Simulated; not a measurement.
# GeCN2: a relaxation, part 2 of 2

Aim: relax the cell and atoms of GeCN2.

DFT LDA, scalar-relativistic, plane waves, PAW. The steps go on from the part before.

**4. Second relaxation**

The input, input.yaml:

```yaml
crystal:
  lattice:
    - [1.7226889807, 0.9945949467, 4.8588225324]
    - [-1.7226889807, 0.9945949467, 4.8588225324]
    - [0.0, -1.9891898935, 4.8588225324]
  atoms:
    - { symbol: Ge, position: [0.0, 0.0, 0.0] }
    - { symbol: C, position: [0.5, 0.5, 0.5] }
    - { symbol: "N", position: [0.4155196828, 0.4155196828, 0.4155196828] }
    - { symbol: "N", position: [0.5844803172, 0.5844803172, 0.5844803172] }
basis:
  ecutwfc: 420
kpoints:
  mp_grid: { grid: [9, 9, 9] }
hamiltonian:
  xc: lda
scf:
  occupations: { method: gaussian, width: 0.02 }
output:
  forces: true
  stress: true
  eigenvalues: true
relax:
  adjacent_minimum: "off"
  f_tol: 0.005
  max_steps: 80
  cell: { stress_tol: 0.05 }
```

The log of the run:

```text
Warning: RAYON_NUM_THREADS=1 ignored (pool sized by the plan → 1); use --threads N
basis.fft_grid_basis auto: the FFT boxes are laid along the combinations [[1, 0, -1], [0, 1, -1], [0, 0, 1]] of the cell's own vectors, 3.445, 3.445 and 5.250 Å long. The dense box has 24×24×36 points. Along the cell's own vectors, as sized, it would have 36×36×36, 2.25 times as many. Of the 12 symmetry operations that the crystal satisfies within crystal.symmetry.tolerance (time reversal apart; of a slab, those that keep its plane) the dense box along the cell's own vectors carries 12, and the one as laid loses 8 of those. basis.fft_grid_basis: typed keeps the cell's own vectors: state it where this run's energies or levels are differenced outside the engine with another run's, or held beside a run that keeps those vectors.
Engine: dft, aarch64-unknown-linux-gnu
Pseudopotentials: kind: paw
Pseudopotential: Ge, paw, valence charge 14, recommended cutoff 420 eV (normal), Ge.paw
Pseudopotential: C, paw, valence charge 4, recommended cutoff 420 eV (normal), C.paw
Pseudopotential: N, paw, valence charge 5, recommended cutoff 420 eV (normal), N.paw
Functional definition: SPW92
  exchange = slater_x
  correlation = pw_c
Crystal: 4 atoms, lattice volume = 49.950 Å³
Basis set: ecut = 420 eV, 977 PW (Γ), FFT grids on a1−a3, a2−a3, a3
Bands: 18, of which v1, the nominal top of the filled ones, is band 14 counted from 1 (13 counted from 0)
Symmetry: 12 space group operations
Space group: R-3m (ITA 166), of the structure as read, at distance tolerance 3.7e-5 Å
k-points: 85 of 729
Non-local potential: Ge, projectors of the file, l = 0: 2, l = 1: 2, l = 2: 3, l = 3: 1
Non-local potential: C, projectors of the file, l = 0: 2, l = 1: 2, l = 2: 1
Non-local potential: N, projectors of the file, l = 0: 2, l = 1: 2, l = 2: 1
PAW form: soft (Blöchl's): semilocal exchange-correlation on the pseudo side does not see the compensation charge
PAW frozen core: Ge, regenerated for the run's functional, and the local potential with it (the file was generated under x = pbe(κ = 0.804, μ = 0.2195149727645171), c = pbe(β = 0.06672455060314922))
PAW frozen core: C, regenerated for the run's functional, and the local potential with it (the file was generated under x = pbe(κ = 0.804, μ = 0.2195149727645171), c = pbe(β = 0.06672455060314922))
PAW frozen core: N, regenerated for the run's functional, and the local potential with it (the file was generated under x = pbe(κ = 0.804, μ = 0.2195149727645171), c = pbe(β = 0.06672455060314922))
PAW one-centre angular grid: Ge, 590 points (default); XC on 64 Gauss nodes
PAW one-centre angular grid: C, 110 points (default); XC on 64 Gauss nodes
PAW one-centre angular grid: N, 110 points (default); XC on 64 Gauss nodes
Initial density: superposition of atomic densities (neutral atoms: chi_scale 0, normalization atom), corrected by the library's trained network
Initial wavefunctions: pseudopotential atomic-orbital guess
Functional: x = slater, c = lda
SCF iter   1: F=—  HF=-5205.211629 eV  |F-HF|=—  |Δ(HF+E_count)|=         —  Δρ=1.11e-2  dr2=7.21e-2  ethr=1.77e-3  ⟨swp⟩=6.1  Hψ=7397  notcnv=0
preconditioner: auto → none  [insulator: Δε(μ)=0.724 eV  Ē_g=18.235 eV  σ=0.020 eV  W_gap=1.00  n_scr=14 (ndim 8)  ℏωp=27.8 eV  f_vac=0.055  D(μ)=0.00/eV (n_scr^D=0)  ε∞_Penn≈3.3]
SCF iter   2: F=—  HF=-5205.194740 eV  |F-HF|=—  |Δ(HF+E_count)|=   1.69e-2  Δρ=6.02e-3  dr2=1.38e-2  ethr=2.58e-4  ⟨swp⟩=2.0  Hψ=3080  notcnv=0
SCF iter   3: F=—  HF=-5205.190495 eV  |F-HF|=—  |Δ(HF+E_count)|=   4.25e-3  Δρ=1.91e-3  dr2=8.22e-4  ethr=4.92e-5  ⟨swp⟩=2.0  Hψ=2603  notcnv=0
SCF iter   4: F=—  HF=-5205.190343 eV  |F-HF|=—  |Δ(HF+E_count)|=   1.51e-4  Δρ=6.92e-4  dr2=2.72e-4  ethr=2.94e-6  ⟨swp⟩=2.0  Hψ=2142  notcnv=0
SCF iter   5: F=—  HF=-5205.190280 eV  |F-HF|=—  |Δ(HF+E_count)|=   6.37e-5  Δρ=1.86e-4  dr2=1.63e-5  ethr=9.70e-7  ⟨swp⟩=2.0  Hψ=2295  notcnv=0
SCF iter   6: F=—  HF=-5205.190276 eV  |F-HF|=—  |Δ(HF+E_count)|=   3.86e-6  Δρ=3.41e-5  dr2=3.64e-7  ethr=5.82e-8  ⟨swp⟩=2.1  Hψ=2050  notcnv=0
SCF iter   7: F=-5205.190276 eV  HF=-5205.190276 eV  |F-HF|=3.35e-9  |Δ(HF+E_count)|=   1.94e-8  Δρ=4.96e-6  dr2=6.46e-9  ethr=3.57e-10  ⟨swp⟩=6.0  Hψ=6847  notcnv=0
SCF 1 converged in 7 iterations: F = -5205.190276 eV  dr2 = 6.46e-9
relax step   1: F+E_penalty+E_count = -5205.19027591 eV  Δ(F+E_penalty+E_count) = +0.000e0 eV  max|allowed force component| = 5.643e-5 eV/Å  Δτ_max = 0.0000 Å  P = -0.018 GPa  Ω = 49.950 Å³  (7 SCF iters, dr2 threshold 1.00e-7 eV, accepted)
Initial density: handed on by an earlier stage of this run
Initial wavefunctions: pseudopotential atomic-orbital guess (no wavefunctions were taken with the density)
iter 1 solved again at ethr=3.03e-7 eV; its pass at ethr=3.10e-3 eV (dr2=8.49e-5 eV) is discarded
SCF iter   1: F=—  HF=-5205.190276 eV  |F-HF|=—  |Δ(HF+E_count)|=         —  Δρ=5.30e-6  dr2=6.77e-9  ethr=3.03e-7  ⟨swp⟩=3.1  Hψ=10924  notcnv=0
eigensolver tolerance schedule: the retry pair's looser diagonalisation over-reported the residual by 12545.66 of it (diagonalisation noise at an unbounded share of the residual, at the tolerance the schedule requests for it); recorded, not acted on — ethr = c·dr2/N_el stays at c = 1.0e-1
preconditioner: auto → none  [insulator: Δε(μ)=0.817 eV  Ē_g=18.269 eV  σ=0.020 eV  W_gap=1.00  n_scr=14 (ndim 8)  ℏωp=27.8 eV  f_vac=0.044  D(μ)=0.00/eV (n_scr^D=0)  ε∞_Penn≈3.3]
SCF iter   2: F=—  HF=-5205.190276 eV  |F-HF|=—  |Δ(HF+E_count)|=   1.06e-7  Δρ=2.66e-6  dr2=1.97e-9  ethr=2.42e-11  ⟨swp⟩=3.7  Hψ=3899  notcnv=0
SCF iter   3: F=—  HF=-5205.190276 eV  |F-HF|=—  |Δ(HF+E_count)|=  8.37e-11  Δρ=1.22e-6  dr2=3.23e-10  ethr=7.04e-12  ⟨swp⟩=2.0  Hψ=2691  notcnv=0
SCF iter   4: F=—  HF=-5205.190276 eV  |F-HF|=—  |Δ(HF+E_count)|=  1.99e-10  Δρ=7.19e-7  dr2=3.06e-10  ethr=1.16e-12  ⟨swp⟩=2.5  Hψ=2495  notcnv=0
SCF iter   5: F=-5205.190276 eV  HF=-5205.190276 eV  |F-HF|=1.36e-11  |Δ(HF+E_count)|=  5.28e-11  Δρ=1.68e-7  dr2=1.05e-11  ethr=1.00e-12  ⟨swp⟩=3.2  Hψ=5937  notcnv=0
SCF 2 converged in 5 iterations: F = -5205.190276 eV  dr2 = 1.05e-11
relax step   2: F+E_penalty+E_count = -5205.19027592 eV  Δ(F+E_penalty+E_count) = -2.955e-9 eV  max|allowed force component| = 1.335e-4 eV/Å  Δτ_max = 0.0000 Å  P = -0.018 GPa  Ω = 49.950 Å³  stress off target by 2.30e-2 GPa  SCF on the basis re-selected at this cell (its energy is not comparable with the rows above)  (5 SCF iters)
basis re-selected at this cell: Δ(F+E_penalty+E_count) = -2.955e-9 eV, ΔP = -0.000 GPa vs the last step (what re-selecting the basis moved, of the pressure what is left beyond the Pulay correction that the steps carried, after the strain that the cell walked since its last selection, with what the two solves' SCF thresholds leave and, on support functions, any second-order correction that the steps lacked; it is no measure of the basis error at this ecutwfc). This SCF's stress stands 2.30e-2 GPa from its target on what of the cell is left free (relax.cell.stress_tol is 5.00e-2 GPa) and its largest allowed force component is 1.33e-4 eV/Å (relax.f_tol is 5.00e-3 eV/Å): within both
SCF converged after 5 iterations
Free energy (F): -5205.190276 eV
Harris-Foulkes:  -5205.190276 eV  (|F-HF|=1.36e-11)
Internal energy: -5205.190276 eV  (E = F + TS)
E sigma→0 (E₀):  -5205.190276 eV
Fermi energy:    7.671666 eV
--- Per-component energies (eV) ---
  E_band       = -199.289658
  E_kinetic    = 458.568237
  E_local      = -3117.408409  (includes V_loc(G=0)·N_el)
  E_nonlocal   = 540.042605
  E_hartree    = 1271.308134
  E_xc         = -238.637417
  E_vxc        = -271.954838  (∫ρ·V_xc dr)
  E_paw        = -2262.169928  (= ΣΔE_a)
  E_vpaw       = -351.154127  (= ΣTr[D̂ρ^β])
  E_aug_tail   = 0.000506  (compensation charges beyond the density's cutoff)
  E_ewald      = -1859.025250
  E_core_change = 2.131247  (= ΣΔE_core)
  E_smearing   = -0.000000  (= −TS)
  E_closure    = -0.000000  (closes the sum)
  Σ components = -5205.190276   (vs F -5205.190276, Δ=0.00e0)
--- Forces (eV/Å), atoms counted from 1 ---
  atom   1  Ge     0.00000000     0.00000000     0.00000000
  atom   2  C      0.00000000     0.00000000     0.00000000
  atom   3  N     -0.00000000    -0.00000000     0.00013349
  atom   4  N      0.00000000     0.00000000    -0.00013349
  max |Σ_I F_I| component: 5.55e-17 eV/Å
--- Stress (GPa, compression-positive) ---
       -0.022998       0.000000       0.000000
        0.000000      -0.022998      -0.000000
        0.000000      -0.000000      -0.008285
  P = ⅓ Tr σ = -0.0181 GPa (-0.181 kbar)
--- Band table (eV; the first three rows and the last of 85) ---
  k-point 0: bands = ["-17.6386", "-17.6386", "-17.6357", "-17.6186", "-17.6186", "-12.4755", "-10.3025", "-4.3390", "1.1744", "1.6137", "1.6137", "4.8724", "4.8724", "5.5313", "9.6866", "10.4260", "10.4260", "11.8568"]
  k-point 1: bands = ["-17.6407", "-17.6357", "-17.6335", "-17.6209", "-17.6190", "-12.4196", "-10.2800", "-4.2159", "1.1491", "1.2878", "1.5828", "4.4497", "4.6651", "5.4869", "9.8303", "10.2959", "10.6607", "12.6879"]
  k-point 2: bands = ["-17.6469", "-17.6287", "-17.6287", "-17.6247", "-17.6194", "-12.2734", "-10.2221", "-3.8596", "0.4013", "1.2260", "1.5115", "3.5956", "4.1978", "5.0854", "9.7612", "11.1544", "11.2085", "13.1531"]
  k-point 84: bands = ["-17.6409", "-17.6358", "-17.6332", "-17.6210", "-17.6190", "-12.1708", "-10.7520", "-3.3933", "0.1033", "1.2562", "1.5515", "4.1756", "4.7158", "6.9511", "8.4386", "10.8021", "11.3218", "12.6796"]
--- Relaxed structure (1 steps of the walk, 1 accepted, 1 SCFs on fresh bases) ---
  F+E_penalty+E_count = -5205.19027592 eV   max|allowed force component| = 1.335e-4 eV/Å   (the final SCF, on the basis selected at the relaxed cell)
  cell:  # Å, volume = 49.9500 Å³
    - [1.7226889806966974, 0.9945949467185734, 4.858822532403411]
    - [-1.7226889806966974, 0.9945949467185734, 4.858822532403411]
    - [0.0, -1.989189893487147, 4.858822532393177]
  atoms:
    - { symbol: Ge, position: [0.0, 0.0, 0.0] }
    - { symbol: C, position: [0.5000000000000001, 0.5000000000000001, 0.5] }
    - { symbol: N, position: [0.41551968280000007, 0.41551968280000007, 0.4155196828] }
    - { symbol: N, position: [0.5844803172000002, 0.5844803172000002, 0.5844803172] }
```

Run time: 6.9 s. Hardware: 1 thread of an Arm CPU, shared host; peak memory 0.36 GiB.

Relaxation path:

```
step  energy from step 1 (eV/cell)  largest force component (eV/Å)  pressure (GPa)  volume (Å³)
   1                        0.0000                          0.0001           -0.02        49.95
   2                        0.0000                          0.0001           -0.02        49.95
```

Step 1 is the start. Step 2 repeats the geometry before it on a plane-wave basis chosen anew for that cell, so its energy need not be comparable with the rows above.

Lengths and angles in the start's conventional setting:

|  | before | after | change |
| --- | --- | --- | --- |
| a (Å) | 3.445 | 3.445 | 0.0 % |
| b (Å) | 3.445 | 3.445 | 0.0 % |
| c (Å) | 14.576 | 14.576 | 0.0 % |
| volume (Å³/atom) | 12.49 | 12.49 | 0.0 % |
| shortest distance (Å) | 1.231 | 1.231 | 0.0 % |
| space group (0.01 Å) | R-3m | R-3m | same |

The run keeps the 12 symmetry operations of the start, so it could not have lowered the symmetry.

**5. Outcome**

What follows sums up all 2 parts. Changes of volume or cell count from the first structure of part 1.

```
                                                               quantity                                                                        value
                                            relaxed cell (conventional)  a = 3.445 Å, b = 3.445 Å, c = 14.576 Å, α = 90.00°, β = 90.00°, γ = 120.00°
                                                   space group (0.01 Å)                                                               R-3m (No. 166)
                                                                 volume                                                                12.49 Å³/atom
formation energy (elements from runs with the same settings, not shown)                                                                +0.17 eV/atom
                                                        gap on the mesh                                                                      0.82 eV
```

In words: The cell shrank by 9.0 % in volume on relaxing.

These are semilocal Kohn-Sham gaps, which aren't the measured quantity. Such gaps usually fall short of the measured ones.
